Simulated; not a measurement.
# Fe2O3 (R-3c): energies of magnetic orders, part 2 of 3

Which of a few magnetic orders of Fe2O3 (R-3c) is lowest at one geometry?

DFT PBE, scalar-relativistic, plane waves, PAW.

**4. Antiferromagnetic, in the cell as typed**

File input.yaml:

```yaml
crystal:
  lattice:
    - [2.3865028533, 1.3778480648, 4.4345385293]
    - [-2.3865028533, 1.3778480648, 4.4345385293]
    - [0.0, -2.7556961296, 4.4345385293]
  atoms:
    - { symbol: Fe, position: [0.3454541915, 0.3454541915, 0.3454541915], spin: 5.0 }
    - { symbol: Fe, position: [0.1545458085, 0.1545458085, 0.1545458085], spin: -5.0 }
    - { symbol: Fe, position: [0.6545458085, 0.6545458085, 0.6545458085], spin: 5.0 }
    - { symbol: Fe, position: [0.8454541915, 0.8454541915, 0.8454541915], spin: -5.0 }
    - { symbol: O, position: [0.5632180992, 0.9367819008, 0.25] }
    - { symbol: O, position: [0.25, 0.5632180992, 0.9367819008] }
    - { symbol: O, position: [0.9367819008, 0.25, 0.5632180992] }
    - { symbol: O, position: [0.4367819008, 0.0632180992, 0.75] }
    - { symbol: O, position: [0.75, 0.4367819008, 0.0632180992] }
    - { symbol: O, position: [0.0632180992, 0.75, 0.4367819008] }
basis:
  ecutwfc: 420
  ecutrho_ratio: 4
kpoints:
  mp_grid: { grid: [6, 6, 6] }
hamiltonian:
  xc: pbe
  pseudopotentials: { kind: paw, frozen_core: stored }
scf:
  occupations: { method: gaussian, width: 0.05 }
  lower_state_search: "off"
output:
  forces: true
  stress: true
  eigenvalues: true
  populations: true
magnetization:
  spin_polarized: true
```

On the command line:

```bash
dft run input.yaml --threads 2 --pin off --max-ram 5120MiB --backend cpu --events-out ev --progress --plain --runs-dir out
```

Output:

```text
Warning: RAYON_NUM_THREADS=2 ignored (pool sized by the plan → 2); use --threads N
Engine: dft, x86_64-unknown-linux-gnu
Pseudopotentials: kind: paw
Pseudopotential: Fe, paw, valence charge 16, recommended cutoff 420 eV (normal), Fe.paw
Pseudopotential: O, paw, valence charge 6, recommended cutoff 420 eV (normal), O.paw
Functional definition: PBE
  parameter kappa = 0.804
  parameter beta = 0.06672455060314922
  exchange = pbe_x(kappa = kappa, mu = beta*pi^2/3)
  correlation = pbe_c(beta = beta)
Crystal: 10 atoms, lattice volume = 87.491 Å³
Basis set: ecut = 420 eV, 1689 PW (Γ), exchange–correlation on 72×72×72 points (8 copies of the dense FFT grid, shifted against one another)
Bands: 72, of which v1, the nominal top of the filled ones, is band 50 counted from 1 (49 counted from 0)
Symmetry: 6 space group operations
Space group: R-3 (ITA 148), of the structure as read, at distance tolerance 4.4e-5 Å
Magnetic group: BNS 167.107 (UNI 1337), of the structure as read, at distance tolerance 4.4e-5 Å
k-points: 40 of 216
Non-local potential: Fe, projectors of the file, l = 0: 3, l = 1: 2, l = 2: 3, l = 3: 1
Non-local potential: O, projectors of the file, l = 0: 2, l = 1: 2, l = 2: 1
PAW form: soft (Blöchl's): semilocal exchange-correlation on the pseudo side does not see the compensation charge
PAW one-centre angular grid: Fe, 590 points (default); XC on 64 Gauss nodes
PAW one-centre angular grid: O, 110 points (default); XC on 64 Gauss nodes
Initial density: superposition of atomic densities (chi_scale 0.1, normalization cell, long waves kept (reshape's long-wave potential 0.01 eV rms))
Starting moments: Σ|m| = 20 μB on 4 of 10 sites
Starting magnetic order: altermagnet, g-wave, bulk spin-momentum locking; spin-degenerate planes through Γ normal to [0 1 -1], [1 -1 0], [1 0 -1] of the run's lattice
Initial wavefunctions: pseudopotential atomic-orbital guess
Functional: x = pbe(κ = 0.804, μ = 0.2195149727645171), c = pbe(β = 0.06672455060314922)
SCF iter   1: F=—  HF=-21323.458415 eV  |F-HF|=—  |Δ(HF+E_count)|=         —  Δρ=1.58e-1 (↑1.58e-1 ↓1.58e-1)  dr2=2.45e1  dr2_m=1.37e1  M=0.000 μB ∫|m|=12.354 μB  β_m=0.30  ethr=3.10e-3  ⟨swp⟩=5.6  Hψ=19950  notcnv=0  defer=33
preconditioner: auto → Kerker (q_TF=auto, 2.790 Å⁻¹)  [metal: Δε(μ)=0.022 eV  Ē_g=14.516 eV  σ=0.050 eV  W_gap=0.24  n_scr=26 (ndim 8)  ℏωp=32.7 eV  f_vac=0.000  D(μ)=1.80/eV (n_scr^D=14)]
spin=Collinear: Kerker preconditioning applied to the charge; magnetization (m = ρ↑ − ρ↓) channel mixes plain (no charge-response kernel on spin).
SCF iter   2: F=—  HF=-21321.919768 eV  |F-HF|=—  |Δ(HF+E_count)|=    1.54e0  Δρ=5.60e-2 (↑5.60e-2 ↓5.60e-2)  dr2=2.08e0  dr2_m=1.92e0  M=0.000 μB ∫|m|=14.373 μB  β_m=0.30  ethr=3.10e-3  ⟨swp⟩=3.0  Hψ=11672  notcnv=0  defer=1072
preconditioner: auto → Resta (q_TF=auto, 2.790 Å⁻¹)  ε∞=6.0  [insulator: Δε(μ)=0.377 eV  Ē_g=14.599 eV  σ=0.050 eV  W_gap=1.00  n_scr=26 (ndim 8)  ℏωp=32.7 eV  f_vac=0.000  D(μ)=0.00/eV (n_scr^D=0)  ε∞_Penn≈6.0]
spin=Collinear: Resta preconditioning applied to the charge; magnetization (m = ρ↑ − ρ↓) channel mixes plain (no charge-response kernel on spin).
SCF iter   3: F=—  HF=-21322.379907 eV  |F-HF|=—  |Δ(HF+E_count)|=   4.60e-1  Δρ=4.94e-2 (↑4.94e-2 ↓4.94e-2)  dr2=9.51e-1  dr2_m=1.72e0  M=-0.000 μB ∫|m|=13.870 μB  β_m=0.30  ethr=2.08e-3  ⟨swp⟩=2.2  Hψ=6594  notcnv=0  defer=1136
SCF iter   4: F=—  HF=-21322.729211 eV  |F-HF|=—  |Δ(HF+E_count)|=   3.49e-1  Δρ=3.83e-2 (↑3.83e-2 ↓3.82e-2)  dr2=1.36e-1  dr2_m=1.12e0  M=0.000 μB ∫|m|=13.706 μB  β_m=0.30  ethr=9.51e-4  ⟨swp⟩=2.1  Hψ=7975  notcnv=0  defer=1136
SCF iter   5: F=—  HF=-21322.932447 eV  |F-HF|=—  |Δ(HF+E_count)|=   2.03e-1  Δρ=2.85e-2 (↑2.81e-2 ↓2.85e-2)  dr2=2.63e-2  dr2_m=6.33e-1  M=-0.000 μB ∫|m|=13.622 μB  β_m=0.30  ethr=1.36e-4  ⟨swp⟩=2.9  Hψ=9599  notcnv=0  defer=1176
SCF iter   6: F=—  HF=-21323.024946 eV  |F-HF|=—  |Δ(HF+E_count)|=   9.25e-2  Δρ=2.55e-2 (↑2.55e-2 ↓2.42e-2)  dr2=7.36e-3  dr2_m=4.92e-1  M=0.000 μB ∫|m|=13.415 μB  β_m=0.30  ethr=2.63e-5  ⟨swp⟩=2.0  Hψ=9008  notcnv=0  defer=1176
SCF iter   7: F=—  HF=-21323.087995 eV  |F-HF|=—  |Δ(HF+E_count)|=   6.30e-2  Δρ=2.38e-2 (↑2.01e-2 ↓2.38e-2)  dr2=2.20e-2  dr2_m=3.85e-1  M=-0.000 μB ∫|m|=13.237 μB  β_m=0.30  ethr=7.36e-6  ⟨swp⟩=2.0  Hψ=8206  notcnv=0  defer=1176
SCF iter   8: F=—  HF=-21323.132935 eV  |F-HF|=—  |Δ(HF+E_count)|=   4.49e-2  Δρ=1.91e-2 (↑1.91e-2 ↓1.87e-2)  dr2=3.80e-3  dr2_m=2.85e-1  M=-0.000 μB ∫|m|=13.099 μB  β_m=0.30  ethr=7.36e-6  ⟨swp⟩=2.0  Hψ=8448  notcnv=0  defer=1176
Mixer restart at iter 8: flushing history
spin-set hold released at iteration 8 (site moments contracting): the magnetisation degrees of freedom join the quasi-Newton model from the next iteration; the mixer history was flushed
SCF iter   9: F=—  HF=-21323.161938 eV  |F-HF|=—  |Δ(HF+E_count)|=   2.90e-2  Δρ=1.82e-2 (↑1.70e-2 ↓1.82e-2)  dr2=1.18e-2  dr2_m=2.45e-1  M=-0.000 μB ∫|m|=12.927 μB  β_m=0.39  ethr=3.80e-6  ⟨swp⟩=2.1  Hψ=7722  notcnv=0  defer=1176
SCF iter  10: F=—  HF=-21323.295318 eV  |F-HF|=—  |Δ(HF+E_count)|=   1.33e-1  Δρ=3.40e-2 (↑3.40e-2 ↓1.32e-2)  dr2=2.04e0  dr2_m=1.29e-1  M=0.015 μB ∫|m|=12.458 μB  β_m=0.07  ethr=3.80e-6  ⟨swp⟩=3.1  Hψ=11204  notcnv=0  defer=1176  recentre
SCF iter  11: F=—  HF=-21323.195117 eV  |F-HF|=—  |Δ(HF+E_count)|=   1.00e-1  Δρ=1.56e-2 (↑1.25e-2 ↓1.56e-2)  dr2=1.26e-2  dr2_m=1.55e-1  M=-0.000 μB ∫|m|=12.736 μB  β_m=0.25  ethr=3.80e-6  ⟨swp⟩=2.4  Hψ=11463  notcnv=0  defer=1120
SCF iter  12: F=—  HF=-21323.275880 eV  |F-HF|=—  |Δ(HF+E_count)|=   8.08e-2  Δρ=8.16e-3 (↑8.16e-3 ↓8.10e-3)  dr2=8.75e-3  dr2_m=4.21e-2  M=0.001 μB ∫|m|=11.572 μB  β_m=0.64  ethr=3.80e-6  ⟨swp⟩=3.0  Hψ=11320  notcnv=0  defer=1120
SCF iter  13: F=—  HF=-21323.322249 eV  |F-HF|=—  |Δ(HF+E_count)|=   4.64e-2  Δρ=8.83e-3 (↑8.83e-3 ↓6.59e-3)  dr2=1.45e-2  dr2_m=3.94e-2  M=0.005 μB ∫|m|=10.524 μB  β_m=0.43  ethr=3.80e-6  ⟨swp⟩=2.2  Hψ=11392  notcnv=0  defer=1064
SCF iter  14: F=—  HF=-21323.388395 eV  |F-HF|=—  |Δ(HF+E_count)|=   6.61e-2  Δρ=1.02e-2 (↑7.27e-3 ↓1.02e-2)  dr2=1.74e-2  dr2_m=5.54e-2  M=-0.012 μB ∫|m|=9.157 μB  β_m=0.07  ethr=3.80e-6  ⟨swp⟩=3.0  Hψ=11566  notcnv=0  defer=1064
SCF iter  15: F=—  HF=-21323.440363 eV  |F-HF|=—  |Δ(HF+E_count)|=   5.20e-2  Δρ=9.37e-3 (↑7.07e-3 ↓9.37e-3)  dr2=3.01e-2  dr2_m=4.40e-2  M=-0.018 μB ∫|m|=8.219 μB  β_m=0.10  ethr=3.80e-6  ⟨swp⟩=2.3  Hψ=11500  notcnv=0  defer=988
SCF iter  16: F=—  HF=-21323.561450 eV  |F-HF|=—  |Δ(HF+E_count)|=   1.21e-1  Δρ=9.81e-3 (↑9.81e-3 ↓9.57e-3)  dr2=2.31e-1  dr2_m=1.67e-2  M=-0.016 μB ∫|m|=6.237 μB  β_m=0.15  ethr=3.80e-6  ⟨swp⟩=3.1  Hψ=11988  notcnv=0  defer=988  recentre
SCF iter  17: F=—  HF=-21323.552384 eV  |F-HF|=—  |Δ(HF+E_count)|=   9.07e-3  Δρ=9.16e-3 (↑9.12e-3 ↓9.16e-3)  dr2=1.97e-1  dr2_m=1.69e-2  M=-0.010 μB ∫|m|=6.410 μB  β_m=0.53  ethr=3.80e-6  ⟨swp⟩=1.3  Hψ=6724  notcnv=0  defer=960
SCF iter  18: F=—  HF=-21323.498592 eV  |F-HF|=—  |Δ(HF+E_count)|=   5.38e-2  Δρ=3.84e-2 (↑3.65e-2 ↓3.84e-2)  dr2=1.47e0  dr2_m=7.11e-1  M=0.029 μB ∫|m|=3.513 μB  β_m=0.41  ethr=3.80e-6  ⟨swp⟩=3.9  Hψ=13640  notcnv=0  defer=960  recentre
SCF iter  19: F=—  HF=-21323.539174 eV  |F-HF|=—  |Δ(HF+E_count)|=   4.06e-2  Δρ=7.87e-3 (↑7.82e-3 ↓7.87e-3)  dr2=1.07e-1  dr2_m=1.82e-2  M=0.008 μB ∫|m|=6.418 μB  β_m=0.45  ethr=3.80e-6  ⟨swp⟩=3.0  Hψ=14467  notcnv=0  defer=960
SCF iter  20: F=—  HF=-21323.437981 eV  |F-HF|=—  |Δ(HF+E_count)|=   1.01e-1  Δρ=1.11e-2 (↑1.11e-2 ↓9.39e-3)  dr2=1.41e-2  dr2_m=7.44e-2  M=0.024 μB ∫|m|=8.162 μB  β_m=0.73  ethr=3.80e-6  ⟨swp⟩=3.0  Hψ=12409  notcnv=0  defer=960
SCF iter  21: F=—  HF=-21323.462523 eV  |F-HF|=—  |Δ(HF+E_count)|=   2.45e-2  Δρ=1.21e-2 (↑9.29e-3 ↓1.21e-2)  dr2=2.90e-2  dr2_m=7.75e-2  M=0.004 μB ∫|m|=7.718 μB  β_m=0.86  ethr=3.80e-6  ⟨swp⟩=2.0  Hψ=8440  notcnv=0  defer=964
SCF iter  22: F=—  HF=-21323.471394 eV  |F-HF|=—  |Δ(HF+E_count)|=   8.87e-3  Δρ=1.16e-2 (↑1.16e-2 ↓9.87e-3)  dr2=2.51e-2  dr2_m=7.65e-2  M=0.045 μB ∫|m|=7.549 μB  β_m=0.87  ethr=3.80e-6  ⟨swp⟩=1.5  Hψ=5253  notcnv=0  defer=964
SCF iter  23: F=—  HF=-21323.493604 eV  |F-HF|=—  |Δ(HF+E_count)|=   2.22e-2  Δρ=1.04e-2 (↑1.04e-2 ↓9.69e-3)  dr2=2.17e-2  dr2_m=6.55e-2  M=0.048 μB ∫|m|=7.132 μB  β_m=0.89  ethr=3.80e-6  ⟨swp⟩=2.2  Hψ=8764  notcnv=0  defer=964
SCF iter  24: F=—  HF=-21323.519809 eV  |F-HF|=—  |Δ(HF+E_count)|=   2.62e-2  Δρ=8.33e-3 (↑7.79e-3 ↓8.33e-3)  dr2=1.19e-2  dr2_m=4.21e-2  M=0.048 μB ∫|m|=6.605 μB  β_m=0.27  ethr=3.80e-6  ⟨swp⟩=2.0  Hψ=9584  notcnv=0  defer=964
SCF iter  25: F=—  HF=-21323.531642 eV  |F-HF|=—  |Δ(HF+E_count)|=   1.18e-2  Δρ=6.98e-3 (↑6.84e-3 ↓6.98e-3)  dr2=1.26e-2  dr2_m=3.15e-2  M=0.057 μB ∫|m|=6.349 μB  β_m=0.23  ethr=3.80e-6  ⟨swp⟩=2.4  Hψ=10624  notcnv=0  defer=963
SCF iter  26: F=—  HF=-21323.549060 eV  |F-HF|=—  |Δ(HF+E_count)|=   1.74e-2  Δρ=2.58e-3 (↑2.15e-3 ↓2.58e-3)  dr2=1.08e-3  dr2_m=3.90e-3  M=0.070 μB ∫|m|=5.735 μB  β_m=0.63  ethr=3.80e-6  ⟨swp⟩=2.3  Hψ=10050  notcnv=0  defer=963
SCF iter  27: F=—  HF=-21323.523990 eV  |F-HF|=—  |Δ(HF+E_count)|=   2.51e-2  Δρ=1.05e-2 (↑1.05e-2 ↓1.00e-2)  dr2=1.71e-2  dr2_m=7.27e-2  M=0.063 μB ∫|m|=4.640 μB  β_m=0.82  ethr=1.08e-6  ⟨swp⟩=3.0  Hψ=12119  notcnv=0  defer=965  recentre
SCF iter  28: F=—  HF=-21323.548051 eV  |F-HF|=—  |Δ(HF+E_count)|=   2.41e-2  Δρ=4.04e-3 (↑2.55e-3 ↓4.04e-3)  dr2=4.53e-3  dr2_m=7.17e-3  M=0.035 μB ∫|m|=5.822 μB  β_m=0.91  ethr=1.08e-6  ⟨swp⟩=3.0  Hψ=13054  notcnv=0  defer=965
SCF iter  29: F=—  HF=-21323.551475 eV  |F-HF|=—  |Δ(HF+E_count)|=   3.42e-3  Δρ=3.57e-3 (↑3.57e-3 ↓1.14e-3)  dr2=8.08e-3  dr2_m=3.67e-3  M=0.020 μB ∫|m|=5.270 μB  β_m=0.95  ethr=1.08e-6  ⟨swp⟩=2.9  Hψ=10442  notcnv=0  defer=965
SCF iter  30: F=—  HF=-21323.551192 eV  |F-HF|=—  |Δ(HF+E_count)|=   2.83e-4  Δρ=4.23e-3 (↑4.23e-3 ↓1.06e-3)  dr2=1.83e-2  dr2_m=3.59e-3  M=0.099 μB ∫|m|=5.667 μB  β_m=0.63  ethr=1.08e-6  ⟨swp⟩=2.9  Hψ=9954  notcnv=0  defer=965
SCF iter  31: F=—  HF=-21323.552380 eV  |F-HF|=—  |Δ(HF+E_count)|=   1.19e-3  Δρ=5.84e-4 (↑5.47e-4 ↓5.84e-4)  dr2=1.08e-3  dr2_m=3.14e-5  M=0.054 μB ∫|m|=5.439 μB  β_m=0.82  ethr=1.08e-6  ⟨swp⟩=2.0  Hψ=10670  notcnv=0  defer=965
SCF iter  32: F=—  HF=-21323.552367 eV  |F-HF|=—  |Δ(HF+E_count)|=   1.25e-5  Δρ=3.60e-4 (↑3.60e-4 ↓2.26e-4)  dr2=7.94e-5  dr2_m=4.90e-5  M=0.031 μB ∫|m|=5.423 μB  β_m=0.91  ethr=1.08e-6  ⟨swp⟩=1.0  Hψ=4986  notcnv=0  defer=964
SCF iter  33: F=—  HF=-21323.552396 eV  |F-HF|=—  |Δ(HF+E_count)|=   2.83e-5  Δρ=2.97e-4 (↑2.97e-4 ↓2.31e-4)  dr2=1.33e-4  dr2_m=2.80e-5  M=0.023 μB ∫|m|=5.434 μB  β_m=0.91  ethr=7.94e-8  ⟨swp⟩=2.7  Hψ=8421  notcnv=0  defer=964
SCF iter  34: F=—  HF=-21323.552413 eV  |F-HF|=—  |Δ(HF+E_count)|=   1.73e-5  Δρ=3.03e-4 (↑2.16e-4 ↓3.03e-4)  dr2=1.69e-4  dr2_m=2.17e-5  M=0.013 μB ∫|m|=5.443 μB  β_m=0.88  ethr=7.94e-8  ⟨swp⟩=2.5  Hψ=8343  notcnv=0  defer=964
SCF iter  35: F=—  HF=-21323.552415 eV  |F-HF|=—  |Δ(HF+E_count)|=   1.96e-6  Δρ=1.11e-4 (↑1.11e-4 ↓7.48e-5)  dr2=2.22e-5  dr2_m=2.89e-6  M=0.003 μB ∫|m|=5.437 μB  β_m=0.94  ethr=7.94e-8  ⟨swp⟩=2.5  Hψ=8520  notcnv=0  defer=964
SCF iter  36: F=—  HF=-21323.552415 eV  |F-HF|=—  |Δ(HF+E_count)|=   4.80e-7  Δρ=8.29e-5 (↑8.29e-5 ↓6.57e-5)  dr2=1.42e-5  dr2_m=1.60e-6  M=0.001 μB ∫|m|=5.438 μB  β_m=0.97  ethr=2.22e-8  ⟨swp⟩=1.0  Hψ=4797  notcnv=0  defer=964
SCF iter  37: F=—  HF=-21323.552415 eV  |F-HF|=—  |Δ(HF+E_count)|=   2.23e-7  Δρ=3.31e-5 (↑2.54e-5 ↓3.31e-5)  dr2=2.09e-6  dr2_m=2.26e-7  M=-0.001 μB ∫|m|=5.440 μB  β_m=0.98  ethr=1.42e-8  ⟨swp⟩=1.5  Hψ=4911  notcnv=0  defer=964
SCF iter  38: F=-21323.552416 eV  HF=-21323.552416 eV  |F-HF|=5.26e-9  |Δ(HF+E_count)|=   1.12e-7  Δρ=4.67e-6 (↑4.67e-6 ↓4.62e-6)  dr2=1.37e-8  dr2_m=9.34e-9  M=0.000 μB ∫|m|=5.440 μB  ethr=1.00e-10  ⟨swp⟩=9.8  Hψ=29360  notcnv=0
SCF 1 converged in 38 iterations: F = -21323.552416 eV  dr2 = 1.37e-8
SCF converged after 38 iterations
Magnetization: 0.0001 μB (50.0001 up, 49.9999 down)
Absolute magnetization: 5.4544 μB (∫|ρ↑−ρ↓|, with the PAW one-centre terms)
Spin contamination: 2.2284 ħ² per cell (⟨S²⟩ above its minimum at these occupations)
Per-site moments (μB) at R_I (Å): [(1.1662673897224687, 0.7816622042083184), (-1.1661964523113824, 0.7816622042083182), (1.1662673897224685, 0.7816622042083186), (-1.1661964523113826, 0.7816622042083183), (-2.9855514032087642e-6, 0.7816622042083183), (-2.9855514029926476e-6, 0.7816622042083183), (-2.985551402779956e-6, 0.7816622042083184), (-2.9855514031208422e-6, 0.7816622042083182), (-2.9855514027543785e-6, 0.7816622042083184), (-2.9855514028973577e-6, 0.7816622042083183)]
Free energy (F): -21323.552416 eV
Harris-Foulkes:  -21323.552416 eV  (|F-HF|=5.26e-9)
Internal energy: -21323.541914 eV  (E = F + TS)
E sigma→0 (E₀):  -21323.547165 eV
Entropy (-TS):   -0.010502 eV (-1.050 meV/atom)
Fermi energy:    13.950957 eV
--- Per-component energies (eV) ---
  E_band       = -1068.295645
  E_kinetic    = 2442.915900
  E_local      = -11579.719784  (includes V_loc(G=0)·N_el)
  E_nonlocal   = 1163.443075
  E_hartree    = 4730.725585
  E_xc         = -910.302565
  E_vxc        = -1167.489216  (∫ρ·V_xc dr)
  E_paw        = -6403.017034  (= ΣΔE_a)
  E_vpaw       = -1388.911424  (= ΣTr[D̂ρ^β])
  E_aug_tail   = 0.018316  (compensation charges beyond the density's cutoff)
  E_ewald      = -10767.605406
  E_smearing   = -0.010502  (= −TS)
  E_closure    = -0.000000  (closes the sum)
  Σ components = -21323.552416   (vs F -21323.552416, Δ=0.00e0)
--- Forces (eV/Å), atoms counted from 1 ---
  atom   1  Fe     0.00000000    -0.00000000     0.30583331
  atom   2  Fe    -0.00000000    -0.00000000    -0.30585054
  atom   3  Fe    -0.00000000     0.00000000    -0.30583331
  atom   4  Fe     0.00000000     0.00000000     0.30585054
  atom   5  O     -0.08909372     0.00003952    -0.00004884
  atom   6  O      0.04451264    -0.07717719    -0.00004884
  atom   7  O      0.04458109     0.07713767    -0.00004884
  atom   8  O      0.08909372    -0.00003952     0.00004884
  atom   9  O     -0.04451264     0.07717719     0.00004884
  atom  10  O     -0.04458109    -0.07713767     0.00004884
  max |Σ_I F_I| component: 2.85e-19 eV/Å
--- Stress (GPa, compression-positive) ---
        1.001594       0.000002      -0.000000
       -0.000002       1.001594       0.000000
       -0.000000       0.000000       5.017148
  P = ⅓ Tr σ = 2.3401 GPa (23.401 kbar)
--- Band table (eV; the first three rows and the last of 80) ---
  k-point 0 ↑: bands = ["-74.5454", "-74.5339", "-73.0680", "-73.0558", "-40.9220", "-40.9060", "-40.4833", "-40.4833", "-40.4208", "-40.4208", "-39.3204", "-39.3037", "-39.1264", "-39.1264", "-39.0596", "-39.0596", "-7.3321", "-5.4146", "-5.3889", "-5.3889", "-5.2376", "-5.2376", "5.3685", "6.5060", "6.5173", "6.5173", "6.6613", "6.6613", "7.6390", "7.6390", "7.6772", "7.9325", "7.9325", "8.4797", "9.2475", "9.8081", "9.8081", "10.7640", "10.8944", "10.8944", "11.5494", "12.1377", "12.1377", "12.2174", "12.5581", "12.5581", "13.0132", "13.0132", "13.7868", "13.7868", "14.1444", "14.3016", "14.7121", "14.7121", "14.7235", "14.7235", "16.4489", "16.4489", "16.6685", "16.6685", "19.4137", "22.8358", "25.6347", "26.2209", "26.2209", "26.5313", "27.1988", "27.2350", "27.2350", "27.5789", "27.5789", "28.2155"]
  k-point 1 ↑: bands = ["-74.5447", "-74.5346", "-73.0673", "-73.0565", "-40.9210", "-40.9069", "-40.4845", "-40.4802", "-40.4239", "-40.4195", "-39.3195", "-39.3048", "-39.1278", "-39.1230", "-39.0629", "-39.0582", "-7.1992", "-5.4731", "-5.4059", "-5.3952", "-5.3168", "-5.2645", "5.5153", "6.2271", "6.5139", "6.5601", "6.5890", "6.9544", "7.5411", "7.7017", "7.7147", "7.8968", "8.0865", "8.9173", "9.1204", "9.7778", "9.7961", "10.2862", "10.5820", "10.6809", "11.6355", "11.9806", "12.2723", "12.3932", "12.5938", "12.6242", "13.0837", "13.1971", "13.7022", "13.8759", "14.0555", "14.3218", "14.5859", "14.7042", "14.8553", "14.9499", "16.2890", "16.3221", "16.5362", "16.5668", "19.9364", "23.3726", "25.0958", "25.3208", "25.6787", "26.2819", "26.9315", "27.2717", "27.7843", "28.0583", "28.1546", "28.4282"]
  k-point 2 ↑: bands = ["-74.5430", "-74.5363", "-73.0654", "-73.0584", "-40.9185", "-40.9094", "-40.4869", "-40.4725", "-40.4317", "-40.4172", "-39.3172", "-39.3075", "-39.1304", "-39.1148", "-39.0710", "-39.0556", "-6.8308", "-5.8044", "-5.4216", "-5.4113", "-5.3770", "-5.3229", "5.7423", "6.1882", "6.3325", "6.6742", "6.7513", "7.1225", "7.5578", "7.7599", "7.8231", "8.1293", "8.2877", "8.7653", "9.1780", "9.3342", "9.5976", "9.8370", "10.2592", "10.4802", "11.6846", "11.8007", "12.5138", "12.6242", "12.7067", "12.7703", "13.3320", "13.3858", "13.5590", "13.8643", "14.0074", "14.2093", "14.7981", "14.8444", "14.9655", "15.2833", "15.8835", "16.0001", "16.2525", "16.3203", "21.2042", "23.9553", "24.3316", "24.6754", "24.7040", "26.2536", "27.0324", "27.4761", "27.7657", "27.7845", "28.4990", "29.4814"]
  k-point 39 ↓: bands = ["-74.5453", "-74.5338", "-73.0680", "-73.0558", "-40.9213", "-40.9056", "-40.4833", "-40.4833", "-40.4208", "-40.4208", "-39.3215", "-39.3036", "-39.1263", "-39.1263", "-39.0594", "-39.0594", "-6.4752", "-6.4715", "-5.3172", "-5.3172", "-5.3141", "-5.3141", "6.6131", "6.6316", "6.7186", "6.7186", "6.7790", "6.7790", "7.6104", "7.7101", "7.7101", "7.7566", "7.7881", "7.7881", "9.4800", "9.4949", "9.8912", "9.8912", "9.9841", "9.9841", "12.1276", "12.2637", "12.3540", "12.3540", "12.5998", "12.5998", "13.5081", "13.5081", "13.6568", "13.6568", "13.9418", "14.0060", "14.9166", "14.9166", "15.2752", "15.2752", "15.9115", "15.9115", "16.0648", "16.0648", "21.8416", "21.8672", "26.3880", "26.4387", "26.5556", "26.5556", "26.5572", "26.5572", "27.4395", "27.8131", "29.0721", "29.0721"]
--- Löwdin populations: 10 sites ---
  site symbol       q [e]    m [muB]
     0     Fe     14.9890     1.2519
     1     Fe     14.9890    -1.2518
     2     Fe     14.9890     1.2519
     3     Fe     14.9890    -1.2518
     4      O      6.6160    -0.0000
     5      O      6.6160    -0.0000
     6      O      6.6160    -0.0000
     7      O      6.6160    -0.0000
     8      O      6.6160    -0.0000
     9      O      6.6160    -0.0000
  spilling = 0.003483 (of n_electrons = 100.000000)
```

It took 60 s on 2 threads of Intel Xeon at 2.70GHz, shared host; peak memory 0.69 GiB.

This gives: volume 8.749 Å³/atom, pressure 2.34 GPa, metallic, moments in the atoms' spheres Fe 1.17, -1.17 μB.

In this order, neighbours among magnetic atoms: 3 of 4 parallel, 0 of 9 parallel (shell by shell, nearest first).

[end of part 2 of 3]
